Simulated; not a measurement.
## Re3Pt under changes of volume

One of the cells (15.154 Å³/atom); the others are scaled copies at fixed shape and fractional positions:

```
Pt Re
1.0
     2.78813    0.00000    0.00000
    -1.39406    2.41459    0.00000
     0.00000    0.00000    9.00389
Pt Re
1 3
Direct
  0.00000 0.00000 0.00000
  0.66667 0.33333 0.74590
  0.66667 0.33333 0.25410
  0.00000 0.00000 0.50000
```

The cell comes from a database or a generator and needn't be the stable form of this composition.

| Property | Result |
| --- | --- |
| Program | unnamed code |
| Functional | PBE |
| Potentials or basis | built-in PAW |
| Cutoff | 420 eV (not typed: the program's choice for these potentials) |
| k mesh | 11 × 11 × 3 |
| Occupations | fermi-dirac, width 0.05 eV |
| Spin | no spin polarisation |

```tsv
volume (Å³/atom)	energy over the lowest point (meV/atom)	pressure (GPa)	largest force (eV/Å)
14.245	?	?	?
14.548	15.93	12.0	0.213
14.851	0.96	4.1	0.127
15.154	0.00	-2.9	0.046
15.457	11.54	-9.1	0.031
15.760	34.22	-14.6	0.105
16.063	66.79	-19.6	0.175
```

Task: What does the run at 14.245 Å³/atom give?

Result: Energy over the lowest point 46.66 meV/atom; pressure 20.7 GPa; largest force 0.302 eV/Å.

Worked out: A Birch-Murnaghan fit of order 3 (a polynomial in V^(-2/3)) to the other rows has its minimum at 15.02 Å³/atom with B0 = V·E''(V) = 344 GPa and B' = 4.7 at fixed shape and positions, which overstates the stiffness. It gives 46.66 meV/atom at 14.245 Å³/atom, against the run's 46.66, and -dE/dV = 20.7 GPa, against 20.7.

Energies are extrapolated to zero smearing.

Cost: 7 timed runs behind this (PBE single point; inputs of 4 atoms) took 2.8 to 4.6 s of wall time each (median 3.1 s), on 2 threads of Intel Xeon Platinum 8259CL (Skylake/Cascade Lake). Launch command: `dft run input.yaml --threads 2 --pin off --max-ram 5120MiB --backend cpu --events-out ev --progress --plain --runs-dir out`. The hosts were shared, so the times are rough. The program was a development build.
